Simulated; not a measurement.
# CHGaP (doublet): PBE, r2SCAN, PBE0, B3LYP, HSE06, B2PLYP, PBE-QIDH, RPA-PBE over vertical spin and charge gaps and displaced geometries, cc-pVDZ, part 2 of 3

Gaussian basis; cc-pVDZ, all electrons in the functionals, frozen cores in the correlation of double hybrids and RPA. Earlier steps stand in the parts before.

## (11) PBE0, charge 0, quartet

in.yaml

```yaml
crystal:
  periodic: [false, false, false]
  atoms:
    - {symbol: C, position_ang: [0.000005, -0.095166, 1.192383]}
    - {symbol: Ga, position_ang: [-0.000032, -0.032570, -0.652744]}
    - {symbol: P, position_ang: [-0.000006, -0.039110, -2.780979]}
    - {symbol: H, position_ang: [0.000033, 0.166847, 2.241340]}
basis:
  gaussian: {orbitals: cc-pVDZ}
magnetization: {spin_polarized: true, initial_magnetization: 3}
hamiltonian: {xc: {name: PBE0}}
output: {forces: true, orbitals: {seedname: orbitals}}
```

The run is started by

```console
dft run in.yaml --threads 1 --pin off --events-out ev --progress --plain --max-ram 2393MiB
```

Output:

```text
Functional definition: PBE0
  name "PBE0"
  cite "Adamo & Barone, J. Chem. Phys. 110, 6158 (1999) doi:10.1063/1.478522"
  cite "Perdew, Burke & Ernzerhof, Phys. Rev. Lett. 77, 3865 (1996) doi:10.1103/PhysRevLett.77.3865"
  parent pbe
  parameter a = 0.25
  parameter kappa = 0.804
  parameter beta = 0.06672455060314922
  exchange = (1 - a)*pbe_x(kappa = kappa, mu = beta*pi^2/3) + a*exact_x
  correlation = pbe_c(beta = beta)
693 factors; integrals over basis functions are off by at most 6.7e-4 eV
mean field evaluation 1: about -62695.6253 eV, gradient 3.1e1 eV
mean field evaluation 2: about -62633.5550 eV, gradient 7.6e1 eV
mean field evaluation 4: about -62701.2275 eV, gradient 1.2e1 eV
mean field evaluation 8: about -62702.5621 eV, gradient 8.6e-1 eV
mean field evaluation 16: about -62702.6259 eV, gradient 3.1e-3 eV
mean field evaluation 32: about -62702.6259 eV, gradient 2.0e-9 eV
mean field evaluation 64: about -62702.6216 eV, gradient 2.2e-1 eV
mean field -62702.62592769 eV, -2304.2790014762 hartree, gradient 2.1e-9 eV, S^2 3.807103; 6 other end points of the search recorded, 0 dependent functions left out
the calculation of the forces begins
reference -62702.62595254 eV, -2304.2790023896 hartree; 28, 25 occupied and 36, 39 virtual orbitals, 693 factors
Total energy: -62702.62595254 eV, -2304.2790023896 hartree
Atom 0 at     0.000005    -0.095166     1.192383 Å, force    -0.000017    -0.129356    -0.239697 eV/Å
Atom 1 at    -0.000032    -0.032570    -0.652744 Å, force     0.000030     0.050456     0.545129 eV/Å
Atom 2 at    -0.000006    -0.039110    -2.780979 Å, force    -0.000013    -0.020132    -0.663618 eV/Å
Atom 3 at     0.000033     0.166847     2.241340 Å, force    -0.000000     0.099031     0.358187 eV/Å
Dipole moment:    -0.000009     0.039232     0.483590 e Å
```

Run time: 26 s. Hardware: 1 thread of Arm Neoverse V1, shared host.

From the report: ⟨S²⟩ of the determinant 3.807 (pure quartet: 3.75).

From charge 0, doublet: +70.6 meV.

## (12) PBE0, displaced geometry v1

in.yaml

```yaml
crystal:
  periodic: [false, false, false]
  atoms:
    - {symbol: C, position_ang: [0.002342, -0.097011, 1.214604]}
    - {symbol: Ga, position_ang: [0.001472, -0.050557, -0.641676]}
    - {symbol: P, position_ang: [0.049462, 0.002213, -2.812524]}
    - {symbol: H, position_ang: [-0.053276, 0.145355, 2.239597]}
basis:
  gaussian: {orbitals: cc-pVDZ}
magnetization: {spin_polarized: true, initial_magnetization: 1}
hamiltonian: {xc: {name: PBE0}}
output: {orbitals: {seedname: orbitals}}
```

Same command.

Output, cut to the lines that bear on the results:

```text
Functional definition: PBE0
  name "PBE0"
  cite "Adamo & Barone, J. Chem. Phys. 110, 6158 (1999) doi:10.1063/1.478522"
  cite "Perdew, Burke & Ernzerhof, Phys. Rev. Lett. 77, 3865 (1996) doi:10.1103/PhysRevLett.77.3865"
  parent pbe
[...]
693 factors; integrals over basis functions are off by at most 6.2e-4 eV
[...]
mean field -62702.66341716 eV, -2304.2803791888 hartree, gradient 2.0e-6 eV, S^2 1.684993; 10 other end points of the search recorded, 0 dependent functions left out
reference -62702.66344163 eV, -2304.2803800883 hartree; 27, 26 occupied and 37, 38 virtual orbitals, 693 factors
Total energy: -62702.66344163 eV, -2304.2803800883 hartree
```

Wall time 31 s (1 thread of Arm Neoverse V1, shared host).

From the report: ⟨S²⟩ of the determinant 1.685 (pure doublet: 0.75). The determinant of PBE0 (⟨S²⟩ 1.68) is far from a pure spin state, so its energy mixes those of several spin states; that is harmless only where they are near-degenerate.

From charge 0, doublet: +33.1 meV.

## (13) PBE0, displaced geometry v2

in.yaml

```yaml
crystal:
  periodic: [false, false, false]
  atoms:
    - {symbol: C, position_ang: [0.064573, -0.071417, 1.183224]}
    - {symbol: Ga, position_ang: [-0.100338, -0.000448, -0.650309]}
    - {symbol: P, position_ang: [-0.023691, -0.039411, -2.786724]}
    - {symbol: H, position_ang: [0.059456, 0.111276, 2.253809]}
basis:
  gaussian: {orbitals: cc-pVDZ}
magnetization: {spin_polarized: true, initial_magnetization: 1}
hamiltonian: {xc: {name: PBE0}}
output: {orbitals: {seedname: orbitals}}
```

Launched as before.

Output, cut to the lines that bear on the results:

```text
Functional definition: PBE0
  name "PBE0"
  cite "Adamo & Barone, J. Chem. Phys. 110, 6158 (1999) doi:10.1063/1.478522"
  cite "Perdew, Burke & Ernzerhof, Phys. Rev. Lett. 77, 3865 (1996) doi:10.1103/PhysRevLett.77.3865"
  parent pbe
[...]
693 factors; integrals over basis functions are off by at most 6.5e-4 eV
[...]
mean field -62702.68996347 eV, -2304.2813547477 hartree, gradient 2.3e-6 eV, S^2 1.676388; 8 other end points of the search recorded, 0 dependent functions left out
reference -62702.68998798 eV, -2304.2813556484 hartree; 27, 26 occupied and 37, 38 virtual orbitals, 693 factors
Total energy: -62702.68998798 eV, -2304.2813556484 hartree
```

Run time: 30 s. Hardware: 1 thread of Arm Neoverse V1, shared host.

From the report: ⟨S²⟩ of the determinant 1.676 (pure doublet: 0.75). The determinant of PBE0 (⟨S²⟩ 1.68) is far from a pure spin state, so its energy mixes those of several spin states; that is harmless only where they are near-degenerate.

From charge 0, doublet: +6.6 meV.

## (14) B3LYP, charge 0, doublet

in.yaml

```yaml
crystal:
  periodic: [false, false, false]
  atoms:
    - {symbol: C, position_ang: [0.000005, -0.095166, 1.192383]}
    - {symbol: Ga, position_ang: [-0.000032, -0.032570, -0.652744]}
    - {symbol: P, position_ang: [-0.000006, -0.039110, -2.780979]}
    - {symbol: H, position_ang: [0.000033, 0.166847, 2.241340]}
basis:
  gaussian: {orbitals: cc-pVDZ}
magnetization: {spin_polarized: true, initial_magnetization: 1}
hamiltonian: {xc: {name: B3LYP}}
```

The command is unchanged.

Output, cut to the lines that bear on the results:

```text
Functional definition: B3LYP
  name "B3LYP"
  cite "Stephens, Devlin, Chabalowski & Frisch, J. Phys. Chem. 98, 11623 (1994) doi:10.1021/j100096a001"
  cite "Becke, Phys. Rev. A 38, 3098 (1988) doi:10.1103/PhysRevA.38.3098"
  cite "Lee, Yang & Parr, Phys. Rev. B 37, 785 (1988) doi:10.1103/PhysRevB.37.785"
  cite "Vosko, Wilk & Nusair, Can. J. Phys. 58, 1200 (1980) doi:10.1139/p80-159"
[...]
693 factors; integrals over basis functions are off by at most 6.7e-4 eV
[...]
mean field -62716.18046832 eV, -2304.7771216566 hartree, gradient 2.8e-6 eV, S^2 1.627514; 11 other end points of the search recorded, 0 dependent functions left out
reference -62716.18067869 eV, -2304.7771293877 hartree; 27, 26 occupied and 37, 38 virtual orbitals, 693 factors
Total energy: -62716.18067869 eV, -2304.7771293877 hartree
```

It took 29 s on 1 thread of Arm Neoverse V1, shared host.

From the report: ⟨S²⟩ of the determinant 1.628 (pure doublet: 0.75). The determinant of B3LYP (⟨S²⟩ 1.63) is far from a pure spin state, so its energy mixes those of several spin states; that is harmless only where they are near-degenerate.

## (15) B3LYP, charge 0, quartet

in.yaml, as its differences from that of step 14:

```diff
@@ -9,3 +9,3 @@
   gaussian: {orbitals: cc-pVDZ}
-magnetization: {spin_polarized: true, initial_magnetization: 1}
+magnetization: {spin_polarized: true, initial_magnetization: 3}
 hamiltonian: {xc: {name: B3LYP}}
```

The command is unchanged.

Output, cut to the lines that bear on the results:

```text
Functional definition: B3LYP
  name "B3LYP"
  cite "Stephens, Devlin, Chabalowski & Frisch, J. Phys. Chem. 98, 11623 (1994) doi:10.1021/j100096a001"
  cite "Becke, Phys. Rev. A 38, 3098 (1988) doi:10.1103/PhysRevA.38.3098"
  cite "Lee, Yang & Parr, Phys. Rev. B 37, 785 (1988) doi:10.1103/PhysRevB.37.785"
  cite "Vosko, Wilk & Nusair, Can. J. Phys. 58, 1200 (1980) doi:10.1139/p80-159"
[...]
693 factors; integrals over basis functions are off by at most 6.7e-4 eV
[...]
mean field -62716.07415389 eV, -2304.7732146737 hartree, gradient 6.5e-6 eV, S^2 3.796819; 3 other end points of the search recorded, 0 dependent functions left out
reference -62716.07436508 eV, -2304.7732224347 hartree; 28, 25 occupied and 36, 39 virtual orbitals, 693 factors
Total energy: -62716.07436508 eV, -2304.7732224347 hartree
```

It took 18 s on 1 thread of Arm Neoverse V1, shared host.

From the report: ⟨S²⟩ of the determinant 3.797 (pure quartet: 3.75).

From charge 0, doublet: +106.3 meV.

## (16) B3LYP, displaced geometry v1

in.yaml

```yaml
crystal:
  periodic: [false, false, false]
  atoms:
    - {symbol: C, position_ang: [0.002342, -0.097011, 1.214604]}
    - {symbol: Ga, position_ang: [0.001472, -0.050557, -0.641676]}
    - {symbol: P, position_ang: [0.049462, 0.002213, -2.812524]}
    - {symbol: H, position_ang: [-0.053276, 0.145355, 2.239597]}
basis:
  gaussian: {orbitals: cc-pVDZ}
magnetization: {spin_polarized: true, initial_magnetization: 1}
hamiltonian: {xc: {name: B3LYP}}
```

The command is unchanged.

Output, cut to the lines that bear on the results:

```text
Functional definition: B3LYP
  name "B3LYP"
  cite "Stephens, Devlin, Chabalowski & Frisch, J. Phys. Chem. 98, 11623 (1994) doi:10.1021/j100096a001"
  cite "Becke, Phys. Rev. A 38, 3098 (1988) doi:10.1103/PhysRevA.38.3098"
  cite "Lee, Yang & Parr, Phys. Rev. B 37, 785 (1988) doi:10.1103/PhysRevB.37.785"
  cite "Vosko, Wilk & Nusair, Can. J. Phys. 58, 1200 (1980) doi:10.1139/p80-159"
[...]
693 factors; integrals over basis functions are off by at most 6.2e-4 eV
[...]
mean field -62716.15913817 eV, -2304.7763377882 hartree, gradient 9.4e-6 eV, S^2 1.642530; 12 other end points of the search recorded, 0 dependent functions left out
reference -62716.15934840 eV, -2304.7763455141 hartree; 27, 26 occupied and 37, 38 virtual orbitals, 693 factors
Total energy: -62716.15934840 eV, -2304.7763455141 hartree
```

Run time: 41 s. Hardware: 1 thread of Arm Neoverse V1, shared host.

From the report: ⟨S²⟩ of the determinant 1.643 (pure doublet: 0.75). The determinant of B3LYP (⟨S²⟩ 1.64) is far from a pure spin state, so its energy mixes those of several spin states; that is harmless only where they are near-degenerate.

From charge 0, doublet: +21.3 meV.

## (17) B3LYP, displaced geometry v2

in.yaml

```yaml
crystal:
  periodic: [false, false, false]
  atoms:
    - {symbol: C, position_ang: [0.064573, -0.071417, 1.183224]}
    - {symbol: Ga, position_ang: [-0.100338, -0.000448, -0.650309]}
    - {symbol: P, position_ang: [-0.023691, -0.039411, -2.786724]}
    - {symbol: H, position_ang: [0.059456, 0.111276, 2.253809]}
basis:
  gaussian: {orbitals: cc-pVDZ}
magnetization: {spin_polarized: true, initial_magnetization: 1}
hamiltonian: {xc: {name: B3LYP}}
```

The command is unchanged.

Output, cut to the lines that bear on the results:

```text
Functional definition: B3LYP
  name "B3LYP"
  cite "Stephens, Devlin, Chabalowski & Frisch, J. Phys. Chem. 98, 11623 (1994) doi:10.1021/j100096a001"
  cite "Becke, Phys. Rev. A 38, 3098 (1988) doi:10.1103/PhysRevA.38.3098"
  cite "Lee, Yang & Parr, Phys. Rev. B 37, 785 (1988) doi:10.1103/PhysRevB.37.785"
  cite "Vosko, Wilk & Nusair, Can. J. Phys. 58, 1200 (1980) doi:10.1139/p80-159"
[...]
693 factors; integrals over basis functions are off by at most 6.5e-4 eV
[...]
mean field -62716.17821828 eV, -2304.7770389694 hartree, gradient 2.9e-6 eV, S^2 1.630153; 9 other end points of the search recorded, 0 dependent functions left out
reference -62716.17842769 eV, -2304.7770466649 hartree; 27, 26 occupied and 37, 38 virtual orbitals, 693 factors
Total energy: -62716.17842769 eV, -2304.7770466649 hartree
```

It took 33 s on 1 thread of Arm Neoverse V1, shared host.

From the report: ⟨S²⟩ of the determinant 1.630 (pure doublet: 0.75). The determinant of B3LYP (⟨S²⟩ 1.63) is far from a pure spin state, so its energy mixes those of several spin states; that is harmless only where they are near-degenerate.

From charge 0, doublet: +2.3 meV.

## (18) HSE06, charge 0, doublet

in.yaml

```yaml
crystal:
  periodic: [false, false, false]
  atoms:
    - {symbol: C, position_ang: [0.000005, -0.095166, 1.192383]}
    - {symbol: Ga, position_ang: [-0.000032, -0.032570, -0.652744]}
    - {symbol: P, position_ang: [-0.000006, -0.039110, -2.780979]}
    - {symbol: H, position_ang: [0.000033, 0.166847, 2.241340]}
basis:
  gaussian: {orbitals: cc-pVDZ}
magnetization: {spin_polarized: true, initial_magnetization: 1}
hamiltonian: {xc: {name: HSE06}}
```

Launched as before.

Output, cut to the lines that bear on the results:

```text
Functional definition: HSE06
  name "HSE06"
  cite "Heyd, Scuseria & Ernzerhof, J. Chem. Phys. 118, 8207 (2003) doi:10.1063/1.1564060"
  cite "Krukau, Vydrov, Izmaylov & Scuseria, J. Chem. Phys. 125, 224106 (2006) doi:10.1063/1.2404663"
  cite "Heyd & Scuseria, J. Chem. Phys. 120, 7274 (2004) doi:10.1063/1.1668634"
  cite "Ernzerhof & Perdew, J. Chem. Phys. 109, 3313 (1998) doi:10.1063/1.476928"
[...]
693 factors; integrals over basis functions are off by at most 6.7e-4 eV
56 factors; integrals over basis functions are off by at most 1.6e-6 eV
[...]
mean field -62702.44837003 eV, -2304.2724763525 hartree, gradient 7.3e-6 eV, S^2 1.668929; 11 other end points of the search recorded, 0 dependent functions left out
reference -62702.44840267 eV, -2304.2724775520 hartree; 27, 26 occupied and 37, 38 virtual orbitals, 693 factors
Total energy: -62702.44840267 eV, -2304.2724775520 hartree
```

Run time: 46 s. Hardware: 1 thread of Arm Neoverse V1, shared host.

From the report: ⟨S²⟩ of the determinant 1.669 (pure doublet: 0.75). The determinant of HSE06 (⟨S²⟩ 1.67) is far from a pure spin state, so its energy mixes those of several spin states; that is harmless only where they are near-degenerate.

## (19) HSE06, charge 0, quartet

in.yaml, as its differences from that of step 18:

```diff
@@ -9,3 +9,3 @@
   gaussian: {orbitals: cc-pVDZ}
-magnetization: {spin_polarized: true, initial_magnetization: 1}
+magnetization: {spin_polarized: true, initial_magnetization: 3}
 hamiltonian: {xc: {name: HSE06}}
```

Same command.

Output, cut to the lines that bear on the results:

```text
Functional definition: HSE06
  name "HSE06"
  cite "Heyd, Scuseria & Ernzerhof, J. Chem. Phys. 118, 8207 (2003) doi:10.1063/1.1564060"
  cite "Krukau, Vydrov, Izmaylov & Scuseria, J. Chem. Phys. 125, 224106 (2006) doi:10.1063/1.2404663"
  cite "Heyd & Scuseria, J. Chem. Phys. 120, 7274 (2004) doi:10.1063/1.1668634"
  cite "Ernzerhof & Perdew, J. Chem. Phys. 109, 3313 (1998) doi:10.1063/1.476928"
[...]
693 factors; integrals over basis functions are off by at most 6.7e-4 eV
56 factors; integrals over basis functions are off by at most 1.6e-6 eV
[...]
mean field -62702.37649302 eV, -2304.2698349211 hartree, gradient 6.0e-6 eV, S^2 3.805585; 3 other end points of the search recorded, 0 dependent functions left out
reference -62702.37652611 eV, -2304.2698361374 hartree; 28, 25 occupied and 36, 39 virtual orbitals, 693 factors
Total energy: -62702.37652611 eV, -2304.2698361374 hartree
```

Wall time 21 s (1 thread of Arm Neoverse V1, shared host).

From the report: ⟨S²⟩ of the determinant 3.806 (pure quartet: 3.75).

From charge 0, doublet: +71.9 meV.

## (20) B2PLYP, charge 0, doublet

in.yaml, as its differences from that of step 19:

```diff
@@ -9,3 +9,4 @@
   gaussian: {orbitals: cc-pVDZ}
-magnetization: {spin_polarized: true, initial_magnetization: 3}
-hamiltonian: {xc: {name: HSE06}}
+magnetization: {spin_polarized: true, initial_magnetization: 1}
+hamiltonian: {xc: {name: B2PLYP}}
+correlation: {electrons: outside_noble_gas}
```

Same command.

Output, cut to the lines that bear on the results:

```text
Functional definition: B2PLYP
  name "B2PLYP"
  cite "Grimme, J. Chem. Phys. 124, 034108 (2006) doi:10.1063/1.2148954"
  cite "Becke, Phys. Rev. A 38, 3098 (1988) doi:10.1103/PhysRevA.38.3098"
  cite "Lee, Yang & Parr, Phys. Rev. B 37, 785 (1988) doi:10.1103/PhysRevB.37.785"
[...]
693 factors; integrals over basis functions are off by at most 6.7e-4 eV
[...]
mean field -62696.01023188 eV, -2304.0358791394 hartree, gradient 8.0e-9 eV, S^2 1.724915; 12 other end points of the search recorded, 0 dependent functions left out
20 core orbitals not correlated: weight in the atoms' cores, before any rotation towards them, 0.978 or more for the frozen orbitals, at most 0.014 for the correlated occupied ones
reference -62696.01036721 eV, -2304.0358841130 hartree; 7, 6 occupied and 37, 38 virtual orbitals, 693 factors
second order -8.03394446 eV of doubles, -0.00000000 eV of singles
Total energy: -62698.17953222 eV, -2304.1155994565 hartree
```

It took 74 s on 1 thread of Arm Neoverse V1, shared host.

From the report: ⟨S²⟩ of the determinant 1.725 (pure doublet: 0.75). The determinant of B2PLYP (⟨S²⟩ 1.72) is far from a pure spin state, so its energy mixes those of several spin states; that is harmless only where they are near-degenerate.

(Continued in part 3 of 3.)
